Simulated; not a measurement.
# GaN: O on a N site

What does O on a N site do to the electrons of GaN? The defect is relaxed in a supercell and its densities are compared with the perfect crystal's.

The COD entry's cell or inner coordinates are ideal or old and differ from later refinements, so a difference from it is no clean test against experiment.

Computed with an electronic-structure code (DFT PBE, scalar-relativistic, plane waves, PAW, unless a step's input says otherwise).

## 1. The starting structure

Symmetry: P6_3mc, No. 186, hexagonal system. Conventional cell: a = 3.180 Å, b = 3.180 Å, c = 5.166 Å, α = 90.00°, β = 90.00°, γ = 120.00°. Ga (site symmetry 3m) has 4 N at 1.94 to 1.95 Å as nearest neighbours. Around N (site symmetry 3m) lie 4 Ga at 1.94 to 1.95 Å.

As a file:

```
CELL_PARAMETERS angstrom
-4.77000 2.75396 5.16600
4.77000 -2.75396 5.16600
4.77000 8.26188 -5.16600
ATOMIC_POSITIONS crystal
Ga 0.83333 0.16667 0.00000
Ga 0.33333 0.66667 0.00000
Ga 0.16667 0.00000 0.16667
Ga 0.66667 0.50000 0.16667
Ga 0.50000 0.83333 0.33333
Ga 0.00000 0.33333 0.33333
Ga 0.83333 0.66667 0.50000
Ga 0.33333 0.16667 0.50000
Ga 0.16667 0.50000 0.66667
Ga 0.66667 0.00000 0.66667
Ga 0.50000 0.33333 0.83333
Ga 0.00000 0.83333 0.83333
Ga 0.41667 0.08333 0.00000
Ga 0.91667 0.58333 0.00000
Ga 0.75000 0.91667 0.16667
Ga 0.25000 0.41667 0.16667
Ga 0.08333 0.75000 0.33333
Ga 0.58333 0.25000 0.33333
Ga 0.41667 0.58333 0.50000
Ga 0.91667 0.08333 0.50000
Ga 0.75000 0.41667 0.66667
Ga 0.25000 0.91667 0.66667
Ga 0.08333 0.25000 0.83333
Ga 0.58333 0.75000 0.83333
N 0.02083 0.35417 0.00000
N 0.52083 0.85417 0.00000
N 0.35417 0.18750 0.16667
N 0.85417 0.68750 0.16667
N 0.68750 0.02083 0.33333
N 0.18750 0.52083 0.33333
N 0.02083 0.85417 0.50000
N 0.52083 0.35417 0.50000
N 0.35417 0.68750 0.66667
N 0.85417 0.18750 0.66667
N 0.68750 0.52083 0.83333
N 0.18750 0.02083 0.83333
N 0.60417 0.27083 0.00000
N 0.10417 0.77083 0.00000
N 0.93750 0.10417 0.16667
N 0.43750 0.60417 0.16667
N 0.27083 0.93750 0.33333
N 0.77083 0.43750 0.33333
N 0.60417 0.77083 0.50000
N 0.10417 0.27083 0.50000
N 0.93750 0.60417 0.66667
N 0.43750 0.10417 0.66667
N 0.27083 0.43750 0.83333
N 0.77083 0.93750 0.83333
```

The runs take a perfect supercell of 48 atoms; the defect goes to fractional position (0.021, 0.354, 0.000).

## 2. The perfect supercell

Contents of input.yaml:

```yaml
crystal:
  lattice:
    - [-4.77, 2.753961, 5.166]
    - [4.77, -2.753961, 5.166]
    - [4.77, 8.261882, -5.166]
  atoms:
    - { symbol: Ga, position: [0.833333, 0.166667, 0.0] }
    - { symbol: Ga, position: [0.333333, 0.666667, 0.0] }
    - { symbol: Ga, position: [0.166666, 0.0, 0.166667] }
    - { symbol: Ga, position: [0.666666, 0.5, 0.166667] }
    - { symbol: Ga, position: [0.5, 0.833334, 0.333333] }
    - { symbol: Ga, position: [0.0, 0.333334, 0.333333] }
    - { symbol: Ga, position: [0.833333, 0.666667, 0.5] }
    - { symbol: Ga, position: [0.333333, 0.166667, 0.5] }
    - { symbol: Ga, position: [0.166666, 0.5, 0.666667] }
    - { symbol: Ga, position: [0.666666, 0.0, 0.666667] }
    - { symbol: Ga, position: [0.5, 0.333334, 0.833333] }
    - { symbol: Ga, position: [0.0, 0.833334, 0.833333] }
    - { symbol: Ga, position: [0.416667, 0.083333, 0.0] }
    - { symbol: Ga, position: [0.916667, 0.583333, 0.0] }
    - { symbol: Ga, position: [0.75, 0.916666, 0.166667] }
    - { symbol: Ga, position: [0.25, 0.416666, 0.166667] }
    - { symbol: Ga, position: [0.083334, 0.75, 0.333333] }
    - { symbol: Ga, position: [0.583334, 0.25, 0.333333] }
    - { symbol: Ga, position: [0.416667, 0.583333, 0.5] }
    - { symbol: Ga, position: [0.916667, 0.083333, 0.5] }
    - { symbol: Ga, position: [0.75, 0.416666, 0.666667] }
    - { symbol: Ga, position: [0.25, 0.916666, 0.666667] }
    - { symbol: Ga, position: [0.083334, 0.25, 0.833333] }
    - { symbol: Ga, position: [0.583334, 0.75, 0.833333] }
    - { symbol: "N", position: [0.020833, 0.354167, 0.0] }
    - { symbol: "N", position: [0.520833, 0.854167, 0.0] }
    - { symbol: "N", position: [0.354166, 0.1875, 0.166667] }
    - { symbol: "N", position: [0.854166, 0.6875, 0.166667] }
    - { symbol: "N", position: [0.6875, 0.020834, 0.333333] }
    - { symbol: "N", position: [0.1875, 0.520834, 0.333333] }
    - { symbol: "N", position: [0.020833, 0.854167, 0.5] }
    - { symbol: "N", position: [0.520833, 0.354167, 0.5] }
    - { symbol: "N", position: [0.354166, 0.6875, 0.666667] }
    - { symbol: "N", position: [0.854166, 0.1875, 0.666667] }
    - { symbol: "N", position: [0.6875, 0.520834, 0.833333] }
    - { symbol: "N", position: [0.1875, 0.020834, 0.833333] }
    - { symbol: "N", position: [0.604167, 0.270833, 0.0] }
    - { symbol: "N", position: [0.104167, 0.770833, 0.0] }
    - { symbol: "N", position: [0.9375, 0.104166, 0.166667] }
    - { symbol: "N", position: [0.4375, 0.604166, 0.166667] }
    - { symbol: "N", position: [0.270834, 0.9375, 0.333333] }
    - { symbol: "N", position: [0.770834, 0.4375, 0.333333] }
    - { symbol: "N", position: [0.604167, 0.770833, 0.5] }
    - { symbol: "N", position: [0.104167, 0.270833, 0.5] }
    - { symbol: "N", position: [0.9375, 0.604166, 0.666667] }
    - { symbol: "N", position: [0.4375, 0.104166, 0.666667] }
    - { symbol: "N", position: [0.270834, 0.4375, 0.833333] }
    - { symbol: "N", position: [0.770834, 0.9375, 0.833333] }
basis:
  ecutwfc: 420
  fft_grid_basis: typed
kpoints:
  mp_grid: { grid: [2, 2, 2] }
hamiltonian:
  xc: pbe
  pseudopotentials: { kind: paw }
scf:
  occupations: { method: gaussian, width: 0.05 }
output:
  forces: true
  stress: false
  eigenvalues: true
  bader: false
  write_density: true
  volumetric_format: npy
```

Launch:

```bash
$ dft run input.yaml --threads 8 --pin off --max-ram 16384MiB --backend cpu --events-out ev --progress --plain --runs-dir out
```

Log, shortened:

```text
Warning: the atoms were moved onto the symmetric positions of the space group found under crystal.symmetry.tolerance 1.0e-5 (fractional; no operation is sought that the atoms, as they stand in a round, miss by more than twice it, and no atom is moved by as much as it), and the run uses [...]
Warning: RAYON_NUM_THREADS=8 ignored (pool sized by the plan → 8); use --threads N
[...]
Pseudopotentials: kind: paw
Pseudopotential: Ga, paw, valence charge 13, recommended cutoff 420 eV (normal), Ga.paw
Pseudopotential: N, paw, valence charge 5, recommended cutoff 420 eV (normal), N.paw
Functional definition: PBE
[...]
Crystal: 48 atoms, lattice volume = 542.901 Å³
Basis set: ecut = 420 eV, 10589 PW (Γ), exchange–correlation on 108×108×150 points (8 copies of the dense FFT grid, shifted against one another)
[...]
SCF iter   1: F=—  HF=-100029.517958 eV  |F-HF|=—  |Δ(HF+E_count)|=         —  Δρ=8.18e-4  dr2=1.87e-3  ethr=1.77e-3  ⟨swp⟩=5.8  Hψ=4628  notcnv=0  defer=34
[...]
SCF iter   6: F=-100029.524318 eV  HF=-100029.524318 eV  |F-HF|=4.67e-8  |Δ(HF+E_count)|=   2.52e-6  Δρ=3.86e-6  dr2=5.75e-8  ethr=2.31e-11  ⟨swp⟩=7.4  Hψ=5433  notcnv=0
[...]
SCF converged after 6 iterations
Free energy (F): -100029.524318 eV
[...]
E sigma→0 (E₀):  -100029.524318 eV
Fermi energy:    10.835394 eV
[...]
--- Forces (eV/Å), atoms counted from 1 ---
  atom   1  Ga     0.00134695    -0.00077766    -0.13712263
  atom   2  Ga     0.00134695    -0.00077766    -0.13712263
  atom   3  Ga     0.00134695    -0.00077766    -0.13712263
  atom   4  Ga     0.00134695    -0.00077766    -0.13712263
  atom   5  Ga     0.00134695    -0.00077766    -0.13712263
  atom   6  Ga     0.00134695    -0.00077766    -0.13712263
  atom   7  Ga     0.00134695    -0.00077766    -0.13712263
  atom   8  Ga     0.00134695    -0.00077766    -0.13712263
[...]
--- Band table (eV; the first three rows and the last of 5) ---
[...]
```

Wall time 5.4 s (8 threads of Intel Xeon Platinum 8259CL at 2.50GHz (Skylake/Cascade Lake), shared host); peak memory 3.4 GiB.

## 3. Relaxing the defect cell


Contents of input.yaml:

```yaml
crystal:
  lattice:
    - [-4.77, 2.753961, 5.166]
    - [4.77, -2.753961, 5.166]
    - [4.77, 8.261882, -5.166]
  atoms:
    - { symbol: Ga, position: [0.833962559, 0.168068569, -0.0024776735], spin: 0.5 }
    - { symbol: Ga, position: [0.333333, 0.666667, 0.0] }
    - { symbol: Ga, position: [0.166666, 0.0, 0.166667] }
    - { symbol: Ga, position: [0.666666, 0.5, 0.166667] }
    - { symbol: Ga, position: [0.5, 0.833334, 0.333333] }
    - { symbol: Ga, position: [0.0, 0.333334, 0.333333] }
    - { symbol: Ga, position: [0.833333, 0.666667, 0.5] }
    - { symbol: Ga, position: [0.333333, 0.166667, 0.5] }
    - { symbol: Ga, position: [0.166666, 0.5, 0.666667] }
    - { symbol: Ga, position: [0.666666, 0.0, 0.666667] }
    - { symbol: Ga, position: [0.5, 0.333334, 0.833333] }
    - { symbol: Ga, position: [0.0, 0.833334, 0.833333] }
    - { symbol: Ga, position: [0.416667, 0.083333, 0.0] }
    - { symbol: Ga, position: [0.9163717054, 0.5837757053, 0.0017819227], spin: 0.5 }
    - { symbol: Ga, position: [0.75, 0.916666, 0.166667] }
    - { symbol: Ga, position: [0.2495008176, 0.4088704782, 0.1644202548], spin: 0.5 }
    - { symbol: Ga, position: [0.083334, 0.75, 0.333333] }
    - { symbol: Ga, position: [0.583334, 0.25, 0.333333] }
    - { symbol: Ga, position: [0.416667, 0.583333, 0.5] }
    - { symbol: Ga, position: [0.916667, 0.083333, 0.5] }
    - { symbol: Ga, position: [0.75, 0.416666, 0.666667] }
    - { symbol: Ga, position: [0.25, 0.916666, 0.666667] }
    - { symbol: Ga, position: [0.082726674, 0.2541126392, 0.8314379364], spin: 0.5 }
    - { symbol: Ga, position: [0.583334, 0.75, 0.833333] }
    - { symbol: O, position: [0.0144626078, 0.3495207992, -0.0074523473], spin: 0.5 }
    - { symbol: "N", position: [0.520833, 0.854167, 0.0] }
    - { symbol: "N", position: [0.3441572336, 0.1811772287, 0.1610224667] }
    - { symbol: "N", position: [0.8506922936, 0.6953674761, 0.1654252395] }
    - { symbol: "N", position: [0.6875, 0.020834, 0.333333] }
    - { symbol: "N", position: [0.1873942976, 0.5238093343, 0.3376756556] }
    - { symbol: "N", position: [0.020833, 0.854167, 0.5] }
    - { symbol: "N", position: [0.520833, 0.354167, 0.5] }
    - { symbol: "N", position: [0.354166, 0.6875, 0.666667] }
    - { symbol: "N", position: [0.8520912569, 0.188711352, 0.6662390636] }
    - { symbol: "N", position: [0.6889401319, 0.5230034725, 0.8353084566] }
    - { symbol: "N", position: [0.1907553628, 0.0316214377, 0.8409481248] }
    - { symbol: "N", position: [0.5997761025, 0.2724869873, -0.0018795431] }
    - { symbol: "N", position: [0.0999672719, 0.7711212867, 0.0020741324] }
    - { symbol: "N", position: [0.9454247231, 0.1103770532, 0.1701024645] }
    - { symbol: "N", position: [0.4296259793, 0.6023984849, 0.1616542491] }
    - { symbol: "N", position: [0.270834, 0.9375, 0.333333] }
    - { symbol: "N", position: [0.770834, 0.4375, 0.333333] }
    - { symbol: "N", position: [0.604167, 0.770833, 0.5] }
    - { symbol: "N", position: [0.104167, 0.270833, 0.5] }
    - { symbol: "N", position: [0.9375, 0.604166, 0.666667] }
    - { symbol: "N", position: [0.4375, 0.104166, 0.666667] }
    - { symbol: "N", position: [0.273122637, 0.42961331, 0.8370266528] }
    - { symbol: "N", position: [0.7702285497, 0.9418139303, 0.8357887323] }
magnetization:
  spin_polarized: true
basis:
  ecutwfc: 420
  fft_grid_basis: typed
kpoints:
  mp_grid: { grid: [2, 2, 2] }
hamiltonian:
  xc: pbe
  pseudopotentials: { kind: paw }
scf:
  occupations: { method: gaussian, width: 0.05 }
output:
  forces: true
  stress: false
  eigenvalues: false
  bader: false
  write_density: false
  volumetric_format: npy
  populations: true
relax:
  adjacent_minimum: "off"
  max_steps: 25
  f_tol: 0.05
```

Launch:

```bash
$ dft run input.yaml --threads 8 --pin off --max-ram 16384MiB --backend cpu --events-out ev --progress --plain --runs-dir out
```

Log:

```text
settings of this run that can trade accuracy for cost: output.eigenvalues: false. Do not mix this run's numbers with those of runs without the same settings; the input reference describes each key
Warning: RAYON_NUM_THREADS=8 ignored (pool sized by the plan → 8); use --threads N
Engine: dft, x86_64-unknown-linux-gnu
Pseudopotentials: kind: paw
Pseudopotential: Ga, paw, valence charge 13, recommended cutoff 420 eV (normal), Ga.paw
Pseudopotential: O, paw, valence charge 6, recommended cutoff 420 eV (normal), O.paw
Pseudopotential: N, paw, valence charge 5, recommended cutoff 420 eV (normal), N.paw
Functional definition: PBE
  parameter kappa = 0.804
  parameter beta = 0.06672455060314922
  exchange = pbe_x(kappa = kappa, mu = beta*pi^2/3)
  correlation = pbe_c(beta = beta)
Crystal: 48 atoms, lattice volume = 542.901 Å³
Basis set: ecut = 420 eV, 10589 PW (Γ), exchange–correlation on 108×108×150 points (8 copies of the dense FFT grid, shifted against one another)
Bands: 266, of which v1, the nominal top of the filled ones, is band 217 counted from 1 (216 counted from 0)
Symmetry: 1 space group operations
Space group: P1 (ITA 1), of the structure as read, at distance tolerance 8.2e-5 Å
Magnetic group: BNS 1.1 (UNI 1), of the structure as read, at distance tolerance 8.2e-5 Å
k-points: 8
Non-local potential: Ga, projectors of the file, l = 0: 2, l = 1: 2, l = 2: 3, l = 3: 1
Non-local potential: O, projectors of the file, l = 0: 2, l = 1: 2, l = 2: 1
Non-local potential: N, projectors of the file, l = 0: 2, l = 1: 2, l = 2: 1
PAW form: soft (Blöchl's): semilocal exchange-correlation on the pseudo side does not see the compensation charge
PAW one-centre angular grid: Ga, 590 points (default); XC on 64 Gauss nodes
PAW one-centre angular grid: O, 110 points (default); XC on 64 Gauss nodes
PAW one-centre angular grid: N, 110 points (default); XC on 64 Gauss nodes
Initial density: superposition of atomic densities (chi_scale 0.1, normalization cell, long waves kept (reshape's long-wave potential 0.24 eV rms))
Starting moments: Σ|m| = 2.5 μB on 5 of 48 sites
Initial wavefunctions: pseudopotential atomic-orbital guess
Functional: x = pbe(κ = 0.804, μ = 0.2195149727645171), c = pbe(β = 0.06672455060314922)
SCF iter   1: F=—  HF=-100229.335791 eV  |F-HF|=—  |Δ(HF+E_count)|=         —  Δρ=6.14e-2 (↑5.68e-2 ↓6.14e-2)  dr2=7.10e1  dr2_m=2.23e0  M=0.125 μB ∫|m|=0.262 μB  β_m=0.30  ethr=3.10e-3  ⟨swp⟩=6.0  Hψ=14171  notcnv=0  defer=15
preconditioner: auto → Resta (q_TF=auto, 2.627 Å⁻¹)  ε∞=4.8  [insulator: Δε(μ)=0.512 eV  Ē_g=17.030 eV  σ=0.050 eV  W_gap=0.59  n_scr=166 (ndim 8)  ℏωp=33.2 eV  f_vac=0.000  D(μ)=9.80/eV (n_scr^D=52)  ε∞_Penn≈4.8]
spin=Collinear: Resta preconditioning applied to the charge; magnetization (m = ρ↑ − ρ↓) channel mixes plain (no charge-response kernel on spin).
SCF iter   2: F=—  HF=-100215.451154 eV  |F-HF|=—  |Δ(HF+E_count)|=    1.39e1  Δρ=3.64e-2 (↑3.14e-2 ↓3.64e-2)  dr2=2.02e1  dr2_m=1.12e0  M=0.176 μB ∫|m|=0.221 μB  β_m=0.30  ethr=3.10e-3  ⟨swp⟩=2.2  Hψ=6057  notcnv=0  defer=670
preconditioner: auto → Kerker (q_TF=auto, 2.627 Å⁻¹)  [metal: Δε(μ)=0.014 eV  Ē_g=16.982 eV  σ=0.050 eV  W_gap=0.15  n_scr=166 (ndim 8)  ℏωp=33.2 eV  f_vac=0.000  D(μ)=7.51/eV (n_scr^D=32)]
spin=Collinear: Kerker preconditioning applied to the charge; magnetization (m = ρ↑ − ρ↓) channel mixes plain (no charge-response kernel on spin).
SCF iter   3: F=—  HF=-100210.937782 eV  |F-HF|=—  |Δ(HF+E_count)|=    4.51e0  Δρ=2.00e-2 (↑1.67e-2 ↓2.00e-2)  dr2=2.97e0  dr2_m=5.59e-1  M=0.217 μB ∫|m|=0.236 μB  β_m=0.30  ethr=3.10e-3  ⟨swp⟩=3.3  Hψ=7177  notcnv=0  defer=670
SCF iter   4: F=—  HF=-100210.446894 eV  |F-HF|=—  |Δ(HF+E_count)|=   4.91e-1  Δρ=9.45e-3 (↑9.45e-3 ↓8.49e-3)  dr2=4.76e-1  dr2_m=2.81e-1  M=0.209 μB ∫|m|=0.223 μB  β_m=0.30  ethr=6.86e-4  ⟨swp⟩=2.1  Hψ=8476  notcnv=0  defer=678
[... 115 lines left out ...]
    - { symbol: Ga, position: [0.416246549855974, 0.5832990786388493, 0.5007102946245348] }
    - { symbol: Ga, position: [0.9155825780732196, 0.08255429317820406, 0.49932196047627275] }
    - { symbol: Ga, position: [0.7491818921038703, 0.4167355956645092, 0.6660862802421026] }
    - { symbol: Ga, position: [0.24905922103411432, 0.9157706999780011, 0.6658078330232735] }
    - { symbol: Ga, position: [0.0842805226179015, 0.24641648045978246, 0.8274323156538588] }
    - { symbol: Ga, position: [0.5808942550076364, 0.74892918923671, 0.8324256756688221] }
    - { symbol: O, position: [0.019966241157365283, 0.35404964023432645, -1.4947199092146812e-5] }
    - { symbol: N, position: [0.521223719850405, 0.8552203967580945, -8.419091351213881e-6] }
    - { symbol: N, position: [0.3538169356234986, 0.18803294385775585, 0.16623044392013533] }
    - { symbol: N, position: [0.8547837995360842, 0.6876740391209482, 0.16680280035446984] }
    - { symbol: N, position: [0.6871768136834386, 0.021430648096181615, 0.33330747326694143] }
    - { symbol: N, position: [0.18671849136795388, 0.5214001919860849, 0.33316488775728903] }
    - { symbol: N, position: [0.020810911737680154, 0.854768176707285, 0.4997847755147491] }
    - { symbol: N, position: [0.5207882091080899, 0.3549491509427411, 0.5000625386279498] }
    - { symbol: N, position: [0.35381138534481793, 0.6881458302118089, 0.6666244496953226] }
    - { symbol: N, position: [0.8535934812714717, 0.188236686714084, 0.6667771631780404] }
    - { symbol: N, position: [0.6879584075074109, 0.5209153381314872, 0.833187134372438] }
    - { symbol: N, position: [0.18765051098905727, 0.02189381328157486, 0.8336747681563095] }
    - { symbol: N, position: [0.6045867184271247, 0.2723880065124241, -1.3924269609860707e-5] }
    - { symbol: N, position: [0.10495366509667259, 0.7719884859918495, -1.7077337518517366e-5] }
    - { symbol: N, position: [0.9381375533226011, 0.10500204564312632, 0.16703680249419023] }
    - { symbol: N, position: [0.43761104462416095, 0.6054306604068836, 0.16639963742562097] }
    - { symbol: N, position: [0.27092577494558134, 0.938923734538963, 0.3334742076571339] }
    - { symbol: N, position: [0.770405731591645, 0.4382151926484327, 0.3332589853657277] }
    - { symbol: N, position: [0.6037941492217629, 0.7715819427922034, 0.4999202040878522] }
    - { symbol: N, position: [0.10380041650557244, 0.271684355792679, 0.5000150106569602] }
    - { symbol: N, position: [0.9373126187355278, 0.605249744483319, 0.6664711470072153] }
    - { symbol: N, position: [0.4372564207602864, 0.10510162031396729, 0.6667212964312532] }
    - { symbol: N, position: [0.2711947444194252, 0.4389721147383092, 0.833700285249996] }
    - { symbol: N, position: [0.7710473188357057, 0.9380981430828976, 0.8329531576148324] }
--- Löwdin populations: 48 sites ---
  site symbol       q [e]    m [muB]
     0     Ga     12.2045    -0.0000
     1     Ga     12.2325    -0.0000
     2     Ga     12.2310    -0.0000
     3     Ga     12.2313    -0.0000
     4     Ga     12.2315    -0.0000
     5     Ga     12.2305    -0.0000
     6     Ga     12.2314    -0.0000
     7     Ga     12.2313    -0.0000
     8     Ga     12.2316    -0.0000
     9     Ga     12.2306    -0.0000
    10     Ga     12.2311    -0.0000
    11     Ga     12.2314    -0.0000
    12     Ga     12.2336    -0.0000
    13     Ga     12.2053    -0.0000
    14     Ga     12.2363    -0.0000
    15     Ga     12.2054    -0.0000
    16     Ga     12.2309    -0.0000
    17     Ga     12.2334    -0.0000
    18     Ga     12.2339    -0.0000
    19     Ga     12.2339    -0.0000
    20     Ga     12.2308    -0.0000
    21     Ga     12.2335    -0.0000
    22     Ga     12.2050    -0.0000
    23     Ga     12.2364    -0.0000
    24      O      6.6111    -0.0000
    25      N      5.7401    -0.0000
    26      N      5.7398    -0.0000
    27      N      5.7397    -0.0000
    28      N      5.7402    -0.0000
    29      N      5.7399    -0.0000
    30      N      5.7403    -0.0000
    31      N      5.7403    -0.0000
    32      N      5.7401    -0.0000
    33      N      5.7400    -0.0000
    34      N      5.7397    -0.0000
    35      N      5.7398    -0.0000
    36      N      5.7402    -0.0000
    37      N      5.7407    -0.0000
    38      N      5.7403    -0.0000
    39      N      5.7400    -0.0000
    40      N      5.7407    -0.0000
    41      N      5.7409    -0.0000
    42      N      5.7405    -0.0000
    43      N      5.7405    -0.0000
    44      N      5.7405    -0.0000
    45      N      5.7410    -0.0000
    46      N      5.7401    -0.0000
    47      N      5.7403    -0.0000
  spilling = 0.002070 (of n_electrons = 433.000000)
settings of this run that can trade accuracy for cost: output.eigenvalues: false. Do not mix this run's numbers with those of runs without the same settings; the input reference describes each key
```

Run time: 92 s. Hardware: 8 threads of Intel Xeon Platinum 8259CL at 2.50GHz (Skylake/Cascade Lake), shared host; peak memory 5.8 GiB.

```
step  energy from step 1 (eV)  largest force component (eV/Å)
   1                    0.000                           2.065
   2                   -0.503                           1.003
   3                   -0.682                           0.025
   4                   -0.682                           0.025
```

[end of part 1 of 3]
